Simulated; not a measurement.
# ZnCu2SnSe4 (I-4): band structure with PBEsol

Aim: the band structure of ZnCu2SnSe4 with PBEsol.

All numbers are computed with an electronic-structure code; they aren't measurements. Logs are shortened: lines on timing, memory, paths and dates and some standing lists are left out, and cuts for length are marked.

### Step 1. The crystal as given

The structure is tetragonal, space group I-4 (No. 82). Conventional cell: a = 5.771 Å, b = 5.771 Å, c = 11.480 Å, α = 90.00°, β = 90.00°, γ = 90.00°. Around Sn (site symmetry -4) lie 4 Se at 2.62 Å. Around Se (site symmetry 1) lie 2 Cu at 2.44 Å and 1 Zn at 2.49 Å and 1 Sn at 2.62 Å. Around Zn (site symmetry -4) lie 4 Se at 2.49 Å. Around Cu (site symmetry -4) lie 4 Se at 2.44 Å. Around Cu (site symmetry -4) lie 4 Se at 2.44 Å.

The cell comes from a database or a generator and needn't be the stable form of this composition.

### Step 2. Band structure, PBEsol

input.yaml reads:

```yaml
crystal:
  lattice:
    - [-2.885637, 2.885637, 5.739831]
    - [2.885637, -2.885637, 5.739831]
    - [2.885637, 2.885637, -5.739831]
  atoms:
    - { symbol: Sn, position: [0.5, 0.5, 0.0] }
    - { symbol: Se, position: [0.363466, 0.889713, 0.99322] }
    - { symbol: Se, position: [0.896493, 0.370246, 0.00678] }
    - { symbol: Se, position: [0.110287, 0.103507, 0.473753] }
    - { symbol: Se, position: [0.629754, 0.636534, 0.526247] }
    - { symbol: Zn, position: [0.75, 0.25, 0.5] }
    - { symbol: Cu, position: [0.0, 0.0, 0.0] }
    - { symbol: Cu, position: [0.25, 0.75, 0.5] }
hamiltonian:
  xc: pbesol
  pseudopotentials: { kind: paw }
kpoints:
  mp_grid: { grid: [7, 7, 7] }
  band_path:
    path:
      - [[0.0, 0.0, 0.0], [0.0, 0.0, 0.5], [-0.1263732601, 0.1263732601, 0.5], [-0.31318663, 0.31318663, 0.31318663], [0.0, 0.0, 0.0], [0.5, 0.5, -0.5], [0.31318663, 0.68681337, -0.31318663], [0.0, 0.5, 0.0], [0.25, 0.25, 0.25], [0.5, 0.5, -0.1263732601], [0.5, 0.5, -0.5]]
      - [[0.0, 0.0, 0.5], [0.25, 0.25, 0.25]]
    npoints: 10
scf:
  occupations: { method: fermi_dirac, width: 0.05 }
  n_extra_bands: 20
output:
  forces: true
  stress: true
  eigenvalues: true
  fatbands: true
```

Potentials or basis: built-in PAW.

Run with:

```
$ dft run input.yaml --threads 4 --pin off --max-ram 11264MiB --backend cpu --events-out ev --progress --plain --runs-dir out
```

The program printed:

```text
Warning: RAYON_NUM_THREADS=4 ignored (pool sized by the plan → 4); use --threads N
scf.n_extra_bands = 20 over 64 filled bands (N_el = 128.0): the run solves 84 bands
Engine: dft, x86_64-unknown-linux-gnu
Pseudopotentials: kind: paw
Pseudopotential: Sn, paw, valence charge 14, recommended cutoff 420 eV (normal), Sn.paw
Pseudopotential: Se, paw, valence charge 16, recommended cutoff 420 eV (normal), Se.paw
Pseudopotential: Zn, paw, valence charge 12, recommended cutoff 420 eV (normal), Zn.paw
Pseudopotential: Cu, paw, valence charge 19, recommended cutoff 420 eV (normal), Cu.paw
Functional definition: PBEsol
  exchange = pbesol_x
  correlation = pbesol_c
Crystal: 8 atoms, lattice volume = 191.180 Å³
Basis set: ecut = 420 eV, 3739 PW (Γ), exchange–correlation on 96×96×96 points (8 copies of the dense FFT grid, shifted against one another)
Bands: 84, of which v1, the nominal top of the filled ones, is band 64 counted from 1 (63 counted from 0)
Symmetry: 4 space group operations
Space group: I-4 (ITA 82), of the structure as read, at distance tolerance 5.8e-5 Å
k-points: 52 of 343 (time reversal used)
Non-local potential: Sn, projectors of the file, l = 0: 2, l = 1: 2, l = 2: 2, l = 3: 2
Non-local potential: Se, projectors of the file, l = 0: 2, l = 1: 2, l = 2: 3, l = 3: 1
Non-local potential: Zn, projectors of the file, l = 0: 2, l = 1: 2, l = 2: 3, l = 3: 1
Non-local potential: Cu, projectors of the file, l = 0: 3, l = 1: 2, l = 2: 3, l = 3: 1
PAW form: soft (Blöchl's): semilocal exchange-correlation on the pseudo side does not see the compensation charge
PAW frozen core: Sn, regenerated for the run's functional, and the local potential with it (the file was generated under x = pbe(κ = 0.804, μ = 0.2195149727645171), c = pbe(β = 0.06672455060314922))
PAW frozen core: Se, regenerated for the run's functional, and the local potential with it (the file was generated under x = pbe(κ = 0.804, μ = 0.2195149727645171), c = pbe(β = 0.06672455060314922))
PAW frozen core: Zn, regenerated for the run's functional, and the local potential with it (the file was generated under x = pbe(κ = 0.804, μ = 0.2195149727645171), c = pbe(β = 0.06672455060314922))
PAW frozen core: Cu, regenerated for the run's functional, and the local potential with it (the file was generated under x = pbe(κ = 0.804, μ = 0.2195149727645171), c = pbe(β = 0.06672455060314922))
PAW one-centre angular grid: Sn, 590 points (default); XC on 64 Gauss nodes
PAW one-centre angular grid: Se, 590 points (default); XC on 64 Gauss nodes
PAW one-centre angular grid: Zn, 590 points (default); XC on 64 Gauss nodes
PAW one-centre angular grid: Cu, 590 points (default); XC on 64 Gauss nodes
Initial density: superposition of atomic densities (neutral atoms: chi_scale 0, normalization atom), corrected by the library's trained network
Initial wavefunctions: pseudopotential atomic-orbital guess
Functional: x = pbesol(κ = 0.804, μ = 0.12345679012345678), c = pbesol(β = 0.046)
SCF iter   1: F=—  HF=-44107.863034 eV  |F-HF|=—  |Δ(HF+E_count)|=         —  Δρ=7.54e-3  dr2=7.38e-2  ethr=1.77e-3  ⟨swp⟩=5.9  Hψ=16594  notcnv=0  defer=283
preconditioner: auto → Resta (q_TF=auto, 2.552 Å⁻¹)  ε∞=4.0  [insulator: Δε(μ)=0.199 eV  Ē_g=13.065 eV  σ=0.050 eV  W_gap=0.68  n_scr=60 (ndim 8)  ℏωp=22.8 eV  f_vac=0.138  D(μ)=0.20/eV (n_scr^D=0)  ε∞_Penn≈4.0]
SCF iter   2: F=—  HF=-44107.866257 eV  |F-HF|=—  |Δ(HF+E_count)|=   3.22e-3  Δρ=8.28e-3  dr2=9.18e-2  ethr=5.76e-5  ⟨swp⟩=2.0  Hψ=8687  notcnv=0  defer=725
SCF iter   3: F=—  HF=-44107.847664 eV  |F-HF|=—  |Δ(HF+E_count)|=   1.86e-2  Δρ=1.88e-3  dr2=5.23e-3  ethr=5.76e-5  ⟨swp⟩=2.0  Hψ=7246  notcnv=0  defer=725
SCF iter   4: F=—  HF=-44107.846891 eV  |F-HF|=—  |Δ(HF+E_count)|=   7.73e-4  Δρ=4.80e-4  dr2=4.81e-4  ethr=4.09e-6  ⟨swp⟩=2.0  Hψ=5481  notcnv=0  defer=725
SCF iter   5: F=—  HF=-44107.846927 eV  |F-HF|=—  |Δ(HF+E_count)|=   3.54e-5  Δρ=2.86e-4  dr2=1.22e-4  ethr=3.76e-7  ⟨swp⟩=2.0  Hψ=5152  notcnv=0  defer=725
SCF iter   6: F=—  HF=-44107.846946 eV  |F-HF|=—  |Δ(HF+E_count)|=   1.97e-5  Δρ=2.52e-4  dr2=9.32e-5  ethr=9.54e-8  ⟨swp⟩=2.1  Hψ=6392  notcnv=0  defer=725
SCF iter   7: F=—  HF=-44107.846936 eV  |F-HF|=—  |Δ(HF+E_count)|=   1.03e-5  Δρ=1.39e-4  dr2=2.86e-5  ethr=7.28e-8  ⟨swp⟩=2.0  Hψ=6365  notcnv=0  defer=725
SCF iter   8: F=—  HF=-44107.846938 eV  |F-HF|=—  |Δ(HF+E_count)|=   2.42e-6  Δρ=5.22e-5  dr2=4.49e-6  ethr=2.23e-8  ⟨swp⟩=2.0  Hψ=4992  notcnv=0  defer=725
SCF iter   9: F=—  HF=-44107.846941 eV  |F-HF|=—  |Δ(HF+E_count)|=   2.05e-6  Δρ=1.26e-5  dr2=3.15e-7  ethr=3.51e-9  ⟨swp⟩=2.0  Hψ=5048  notcnv=0  defer=725
SCF iter  10: F=-44107.846941 eV  HF=-44107.846941 eV  |F-HF|=8.44e-10  |Δ(HF+E_count)|=   2.13e-7  Δρ=2.90e-6  dr2=1.52e-8  ethr=7.81e-11  ⟨swp⟩=10.9  Hψ=22469  notcnv=0
SCF 1 converged in 10 iterations: F = -44107.846941 eV  dr2 = 1.52e-8
NSCF: frozen V_eff on 112 k-points
SCF converged after 10 iterations
Free energy (F): -44107.846941 eV
Harris-Foulkes:  -44107.846941 eV  (|F-HF|=8.44e-10)
Internal energy: -44107.845129 eV  (E = F + TS)
E sigma→0 (E₀):  -44107.846035 eV
Entropy (-TS):   -0.001812 eV (-0.227 meV/atom)
Fermi energy:    8.097132 eV
--- Per-component energies (eV) ---
  E_band       = -2687.662882
  E_kinetic    = 1389.236588
  E_local      = -24477.790467  (includes V_loc(G=0)·N_el)
  E_nonlocal   = -982.311160
  E_hartree    = 11480.527097
  E_xc         = -1100.409787
  E_vxc        = -765.081731  (∫ρ·V_xc dr)
  E_paw        = -16599.136540  (= ΣΔE_a)
  E_vpaw       = -812.783311  (= ΣTr[D̂ρ^β])
  E_aug_tail   = -0.002155  (compensation charges beyond the density's cutoff)
  E_ewald      = -13823.487106
  E_core_change = 5.528401  (= ΣΔE_core)
  E_smearing   = -0.001812  (= −TS)
  E_closure    = 0.000000  (closes the sum)
  Σ components = -44107.846941   (vs F -44107.846941, Δ=0.00e0)
--- Forces (eV/Å), atoms counted from 1 ---
  atom   1  Sn     0.00000000    -0.00000000     0.00000000
  atom   2  Se    -0.00227284    -0.14109090     0.03880349
  atom   3  Se     0.00227284     0.14109090     0.03880349
  atom   4  Se    -0.14109090     0.00227284    -0.03880349
  atom   5  Se     0.14109090    -0.00227284    -0.03880349
  atom   6  Zn    -0.00000000     0.00000000     0.00000000
  atom   7  Cu    -0.00000000    -0.00000000     0.00000000
  atom   8  Cu     0.00000000    -0.00000000     0.00000000
  max |Σ_I F_I| component: 5.90e-17 eV/Å
--- Stress (GPa, compression-positive) ---
       -3.099787      -0.000000      -0.000000
        0.000000      -3.099787      -0.000000
       -0.000000      -0.000000      -2.967483
  P = ⅓ Tr σ = -3.0557 GPa (-30.557 kbar)
--- Band table (eV; the first three rows and the last of 52) ---
  k-point 0: bands = ["-103.3808", "-103.3461", "-60.9861", "-60.9087", "-60.9087", "-60.9024", "-60.9024", "-60.8700", "-39.9645", "-39.9645", "-39.9643", "-39.9643", "-39.9388", "-39.9388", "-39.9388", "-39.9388", "-39.9175", "-39.9175", "-39.9174", "-39.9174", "-39.8343", "-39.8342", "-39.8341", "-39.8341", "-39.8327", "-39.8326", "-39.8326", "-39.8326", "-14.0678", "-14.0650", "-14.0650", "-14.0161", "-14.0134", "-6.1298", "-4.9796", "-4.9754", "-4.9754", "0.2250", "0.9474", "0.9938", "0.9938", "0.9988", "1.0731", "2.6487", "3.2308", "3.5103", "4.0567", "4.0707", "4.0707", "4.6417", "4.6417", "5.0282", "5.0282", "5.0617", "5.8295", "5.9989", "6.1269", "6.3304", "6.3892", "6.3892", "6.5204", "7.6648", "7.9862", "7.9862", "8.0350", "9.6849", "10.2189", "11.3668", "11.3668", "12.3960", "12.6233", "13.0125", "13.0125", "13.3339", "14.1979", "14.1979", "14.5848", "14.7044", "16.8671", "17.3318", "17.9483", "17.9483", "18.0169", "18.3682"]
  k-point 1: bands = ["-103.3808", "-103.3461", "-60.9861", "-60.9087", "-60.9087", "-60.9024", "-60.9024", "-60.8700", "-39.9645", "-39.9645", "-39.9644", "-39.9644", "-39.9388", "-39.9388", "-39.9388", "-39.9388", "-39.9175", "-39.9175", "-39.9174", "-39.9174", "-39.8343", "-39.8342", "-39.8341", "-39.8341", "-39.8327", "-39.8326", "-39.8326", "-39.8326", "-14.0679", "-14.0650", "-14.0650", "-14.0160", "-14.0133", "-6.0411", "-5.0507", "-5.0211", "-4.9775", "0.2665", "0.9523", "0.9804", "0.9880", "1.0118", "1.0751", "2.6065", "3.1077", "3.5413", "3.9314", "3.9548", "4.4502", "4.5751", "4.6711", "4.8476", "5.0676", "5.1672", "5.9323", "6.0519", "6.1636", "6.2161", "6.3285", "6.5129", "6.6632", "6.9828", "7.7714", "7.9380", "8.6271", "10.1010", "10.6190", "11.2101", "11.3404", "12.3068", "12.7439", "12.8550", "13.0971", "13.3424", "14.0430", "14.3378", "15.4938", "15.5764", "16.5808", "16.6136", "17.2117", "17.2566", "17.4053", "17.5643"]
  k-point 2: bands = ["-103.3808", "-103.3461", "-60.9861", "-60.9087", "-60.9087", "-60.9024", "-60.9024", "-60.8700", "-39.9645", "-39.9645", "-39.9644", "-39.9644", "-39.9388", "-39.9388", "-39.9388", "-39.9388", "-39.9175", "-39.9175", "-39.9174", "-39.9174", "-39.8342", "-39.8342", "-39.8341", "-39.8341", "-39.8327", "-39.8326", "-39.8326", "-39.8326", "-14.0681", "-14.0652", "-14.0651", "-14.0158", "-14.0132", "-5.8053", "-5.2018", "-5.1196", "-5.0100", "0.2674", "0.9499", "0.9839", "0.9931", "1.0305", "1.0677", "2.3865", "2.9380", "3.4714", "3.6585", "4.2763", "4.5481", "4.6341", "4.7587", "4.8655", "5.1621", "5.2752", "6.0564", "6.1212", "6.1349", "6.2545", "6.4930", "6.6443", "6.6916", "6.9042", "7.3394", "7.7985", "8.8619", "10.5799", "10.6647", "11.0908", "11.4824", "12.3728", "12.7343", "13.1115", "13.2605", "13.6407", "14.4668", "14.7089", "15.1671", "15.5284", "15.7882", "16.0467", "16.1208", "16.5578", "16.9983", "17.6117"]
  k-point 51: bands = ["-103.3808", "-103.3461", "-60.9861", "-60.9087", "-60.9087", "-60.9024", "-60.9024", "-60.8700", "-39.9646", "-39.9644", "-39.9644", "-39.9644", "-39.9388", "-39.9388", "-39.9388", "-39.9388", "-39.9175", "-39.9175", "-39.9174", "-39.9174", "-39.8343", "-39.8342", "-39.8341", "-39.8341", "-39.8327", "-39.8326", "-39.8326", "-39.8325", "-14.0679", "-14.0649", "-14.0649", "-14.0161", "-14.0133", "-5.6727", "-5.4987", "-5.0505", "-4.9829", "0.1618", "0.9344", "0.9732", "0.9751", "1.0437", "1.2219", "2.4950", "3.6300", "3.6704", "4.2025", "4.2443", "4.4403", "4.6061", "4.6655", "5.0044", "5.0404", "5.0805", "5.8516", "6.0710", "6.1284", "6.1564", "6.5524", "6.6887", "6.7957", "7.0366", "7.0705", "7.1987", "8.9292", "9.8155", "9.9858", "10.2914", "10.9069", "11.4943", "11.9164", "12.0383", "13.6107", "13.9866", "14.3459", "15.3105", "15.7966", "15.9764", "16.7472", "16.8936", "16.9632", "17.7262", "17.9124", "18.4887"]
```

Wall time 82 s (4 threads of AMD EPYC 7R43 (Zen 3), shared host); peak memory 1.4 GiB.

Results:

```
Free energy            : -44107.8469 eV
Pressure               : -3.1 GPa
Largest force          : 0.146 eV/Å
Band gap on the k mesh : none (metal or under the smearing width)
```

Forces on the atoms (eV/Å):
```
Sn   0.000  0.000  0.000
Se  -0.002 -0.141  0.039
Se   0.002  0.141  0.039
Se  -0.141  0.002 -0.039
Se   0.141 -0.002 -0.039
Zn   0.000  0.000  0.000
Cu   0.000  0.000  0.000
Cu   0.000  0.000  0.000
```

Levels at the corners of the path, in eV from the Fermi level:
```csv
point,band 62,band 63,band 64,band 65,band 66,band 67
Γ,-0.43,-0.11,-0.11,-0.06,1.59,2.12
X,-0.82,-0.61,-0.46,0.04,1.63,2.43
Y,-0.87,-0.78,-0.67,0.32,1.87,2.88
S,-1.19,-0.78,-0.67,1.02,2.06,2.56
Γ,-0.43,-0.11,-0.11,-0.06,1.59,2.12
Z,-1.19,-0.96,-0.96,0.77,1.65,1.65
S1,-1.19,-0.78,-0.67,1.02,2.06,2.56
N,-1.22,-1.15,-0.63,1.17,2.62,2.75
P,-0.85,-0.73,-0.71,0.39,2.20,2.33
Y1,-0.87,-0.78,-0.67,0.32,1.87,2.88
Z,-1.19,-0.96,-0.96,0.77,1.65,1.65
X,-0.82,-0.61,-0.46,0.04,1.63,2.43
P,-0.85,-0.73,-0.71,0.39,2.20,2.33
```

Caveat: spin-orbit coupling is left out, which moves the levels of the heavy elements; the run has no spin polarisation; the PAW data sets come from PBE, with cores solved anew for the run's functional, which leaves a small shift of forces and pressure.
